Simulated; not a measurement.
**2 structures of CuPd: ranking of polymorphs by energy in Python**

A script is to give a ranking of polymorphs by energy; the system is 2 structures of CuPd.

All numbers are computed with the Python package of the program. Level of theory: DFT LDA, plane waves, PAW.

## 1. The structure

CuPd Pm-3m: The structure is cubic, space group Pm-3m (No. 221). Conventional cell: a = 2.988 Å, b = 2.988 Å, c = 2.988 Å, α = 90.00°, β = 90.00°, γ = 90.00°. Cu (site symmetry m-3m) has 8 Pd at 2.59 Å as nearest neighbours. Around Pd (site symmetry m-3m) lie 8 Cu at 2.59 Å.

CuPd R-3m: It takes space group R-3m (No. 166, trigonal). The conventional cell has a = 2.709 Å, b = 2.709 Å, c = 12.657 Å, α = 90.00°, β = 90.00°, γ = 120.00°. Cu (site symmetry -3m) is surrounded by 6 Pd at 2.63 Å and 6 Cu at 2.71 Å. Pd (site symmetry -3m) has 6 Cu at 2.63 Å and 6 Pd at 2.71 Å as nearest neighbours.

cupd_pm_3m.cif, read by the script:

```cif
data_CuPd
_cell_length_a 2.988000
_cell_length_b 2.988000
_cell_length_c 2.988000
_cell_angle_alpha 90.00000
_cell_angle_beta 90.00000
_cell_angle_gamma 90.00000
_symmetry_space_group_name_H-M 'P 1'
_symmetry_Int_Tables_number 1
loop_
_symmetry_equiv_pos_as_xyz
'x, y, z'
loop_
_atom_site_label
_atom_site_type_symbol
_atom_site_fract_x
_atom_site_fract_y
_atom_site_fract_z
Cu1 Cu    0.000000    0.000000    0.000000
Pd2 Pd    0.500000    0.500000    0.500000
```

Input file cupd_r_3m.vasp:

```text
CuPd
1.0
   1.35457660    0.78206517    4.21895480
  -1.35457660    0.78206517    4.21895480
   0.00000000   -1.56413033    4.21895480
Cu Pd
1 1
Direct
   0.00000000    0.00000000    0.00000000
   0.50000000    0.50000000    0.50000000
```

## 2. Script

The input, polymorphs_cupd.py:

```python
"""Polymorphs of CuPd, after relaxing cells and atoms."""

import warnings

import dft as az
from ase.io import read
import numpy as np
import spglib

SETTINGS = {
    "functional": "LDA",
    "cutoff_ev": 460,
    "kspacing": 0.15,
    "occupations": "fermi_dirac",
    "width_ev": 0.1,
}


def ground_state(name, crystal):
    calc = (
        crystal.calculation()
        .functional(SETTINGS["functional"])
        .basis(SETTINGS["cutoff_ev"])
        .kpoints(spacing=SETTINGS["kspacing"])
        .occupations(SETTINGS["occupations"], width=SETTINGS["width_ev"])
        .stress()
        .band_table()
    )
    calc = calc.relax(force_tolerance=0.02, cell=True)
    return calc.run()


def space_group(outcome):
    sites = outcome.report["lattice"]["sites"]
    kinds = sorted({site["symbol"] for site in sites})
    cell = (outcome.lattice.cell_ang, [site["position_frac"] for site in sites], [kinds.index(site["symbol"]) for site in sites])
    return spglib.get_spacegroup(cell, symprec=0.01)


def pressure_gpa(outcome):
    return float(np.trace(outcome.report["stress_gpa"]) / 3)

warnings.simplefilter("ignore", az.DeckWarning)

phases = {}
atoms = read("cupd_pm_3m.cif")
pm_3m = az.Crystal.from_ase(atoms)
phases["Pm-3m"] = pm_3m
atoms = read("cupd_r_3m.vasp", format="vasp")
r_3m = az.Crystal.from_ase(atoms)
phases["R-3m"] = r_3m

done = {}
for name, crystal in phases.items():
    try:
        done[name] = ground_state(name, crystal)
    except az.NonConvergedError as error:
        print(name, "did not converge:", str(error)[:120])

energy = {name: o.report["energy_sigma0_ev"] / len(o.lattice.sites) for name, o in done.items()}
lowest = min(energy.values())
rows = [(name, len(o.lattice.sites), 1000 * (energy[name] - lowest), space_group(o), pressure_gpa(o)) for name, o in done.items()]
rows.sort(key=lambda row: row[2])
print("     phase       atoms  dE (meV/atom)  space group     P (GPa)")
for row in rows:
    print(f"{str(row[0]):>10}  {row[1]:10d}  {row[2]:13.1f}  {str(row[3]):>11}  {row[4]:10.2f}")
```

## 3. What the engine is handed

The package turns the script's settings into the engine's input (first run):

```yaml
crystal:
  lattice:
    - [2.988, 0.0, 0.0]
    - [0.0, 2.988, 0.0]
    - [0.0, 0.0, 2.988]
  atoms:
    - { symbol: Cu, position: [0.0, 0.0, 0.0] }
    - { symbol: Pd, position: [0.5, 0.5, 0.5] }
basis:
  ecutwfc: 460.0
kpoints:
  mp_grid:
    kspacing: 0.15
hamiltonian:
  xc: lda
scf:
  occupations:
    method: fermi_dirac
    width: 0.1
relax:
  f_tol: 0.02
  cell: {}
output:
  stress: true
  eigenvalues: true
```

## 4. Running it

The run is started by

```console
> python polymorphs_cupd.py
```

The program printed:

```text
     phase       atoms  dE (meV/atom)  space group     P (GPa)
     Pm-3m           2            0.0  Pm-3m (221)       -0.01
      R-3m           2           24.9   R-3m (166)       -0.01
```

Wall time 3.4 min (1 thread of Arm Neoverse V1, shared host); peak memory 0.8 GiB.

## 5. Inputs of later runs

The engine's inputs for the other runs:

Run 2, against run 1:

```diff
@@ -3,3 +3,3 @@
-    - [2.988, 0.0, 0.0]
-    - [0.0, 2.988, 0.0]
-    - [0.0, 0.0, 2.988]
+    - [1.3545766, 0.78206517, 4.2189548]
+    - [-1.3545766, 0.78206517, 4.2189548]
+    - [0.0, -1.56413033, 4.2189548]
```

## 6. What each run gave

One row for each of the 2 runs:

| run | space group at the end | energy from run 1 (meV/atom) | final volume (Å³/atom) | SCF cycles in all | CPU time (s) |
| --- | --- | --- | --- | --- | --- |
| 1 | Pm-3m | 0.00 | 12.58 | 30 | 27 |
| 2 | R-3m | 24.88 | 12.70 | 38 | 170 |

Energies are extrapolated to zero smearing width, as in the script. 

## 7. Path of the relaxation of run 1

Relaxation path:

| step | E - E(step 1) (eV/cell) | largest force component (eV/Å) | pressure (GPa) | volume (Å³) |
| --- | --- | --- | --- | --- |
| 1 | 0.0000 | 0.0000 | -10.39 | 26.68 |
| 2 | -0.0528 | 0.0000 | 0.52 | 25.10 |
| 3 | -0.0529 | 0.0000 | -0.07 | 25.17 |
| 4 | -0.0529 | 0.0000 | 0.00 | 25.16 |
| 5 | -0.0524 | 0.0000 | -0.01 | 25.16 |

Step 1 is the start. Step 5 repeats the geometry before it on a plane-wave basis chosen anew for that cell, so its energy need not be comparable with the rows above.

|  | before | after | change |
| --- | --- | --- | --- |
| a (Å) | 2.988 | 2.930 | -1.9 % |
| b (Å) | 2.988 | 2.930 | -1.9 % |
| c (Å) | 2.988 | 2.930 | -1.9 % |
| volume (Å³/atom) | 13.34 | 12.58 | -5.7 % |
| shortest distance (Å) | 2.588 | 2.538 | -1.9 % |
| space group (0.01 Å) | Pm-3m | Pm-3m | same |

Forces and stress were held to the start's 48 operations: a distortion of lower symmetry was not tested.

## 8. The relaxation of run 2, step by step

The steps of the relaxation:

| step | energy from step 1 (eV/cell) | largest force component (eV/Å) | pressure (GPa) | volume (Å³) |
| --- | --- | --- | --- | --- |
| 1 | 0.0000 | 0.0000 | -9.70 | 26.82 |
| 2 | -0.0454 | 0.0000 | 1.18 | 25.26 |
| 3 | -0.0460 | 0.0000 | -0.17 | 25.42 |
| 4 | -0.0460 | 0.0000 | -0.02 | 25.41 |
| 5 | -0.0460 | 0.0000 | 0.00 | 25.40 |
| 6 | -0.0455 | 0.0000 | -0.01 | 25.40 |

Step 1 is the start. Step 6 repeats the geometry before it on a plane-wave basis chosen anew for that cell, so its energy need not be comparable with the rows above.

Lengths and angles in the start's conventional setting:

|  | before | after | change |
| --- | --- | --- | --- |
| a (Å) | 2.709 | 2.656 | -2.0 % |
| b (Å) | 2.709 | 2.656 | -2.0 % |
| c (Å) | 12.657 | 12.478 | -1.4 % |
| volume (Å³/atom) | 13.41 | 12.70 | -5.3 % |
| shortest distance (Å) | 2.626 | 2.584 | -1.6 % |
| space group (0.01 Å) | R-3m | R-3m | same |

The run keeps the 12 symmetry operations of the start, so it could not have lowered the symmetry.

## 9. Summary of results

| quantity | value |
| --- | --- |
| runs compared | 2 |
| lowest | run 1 (Pm-3m) |
| next above it by | 24.9 meV/atom |
| moves of the relaxation of run 1 | 3 |
| energy gained in run 1 (ahead of the last change of basis) | 26.5 meV/atom |
| last largest force component of run 1 | 0.0000 eV/Å |
| relaxed conventional cell of run 1 | a = 2.930 Å, b = 2.930 Å, c = 2.930 Å, α = 90.00°, β = 90.00°, γ = 90.00° |
| space group at the end of run 1 | Pm-3m |
| moves of the relaxation of run 2 | 4 |
| energy gained in run 2 (ahead of the last change of basis) | 23.0 meV/atom |
| last largest force component of run 2 | 0.0000 eV/Å |
| relaxed conventional cell of run 2 | a = 2.656 Å, b = 2.656 Å, c = 12.478 Å, α = 90.00°, β = 90.00°, γ = 120.00° |
| space group at the end of run 2 | R-3m |

What this shows: By space group at the end of each run: Pm-3m (+0 meV an atom, 12.6 Å³) and R-3m (+25 meV an atom, 12.7 Å³). In run 1, over 3 moves the cell shrank by 5.7 % in volume, and the space group stayed Pm-3m. In run 2, over 4 moves the cell shrank by 5.3 % in volume, and the space group stayed R-3m. Pressure is positive in compression. The ranking holds among these structures alone, at zero temperature; the ground state may be another structure. Differences under 10 to 15 meV an atom lie within the error of mesh and functional.
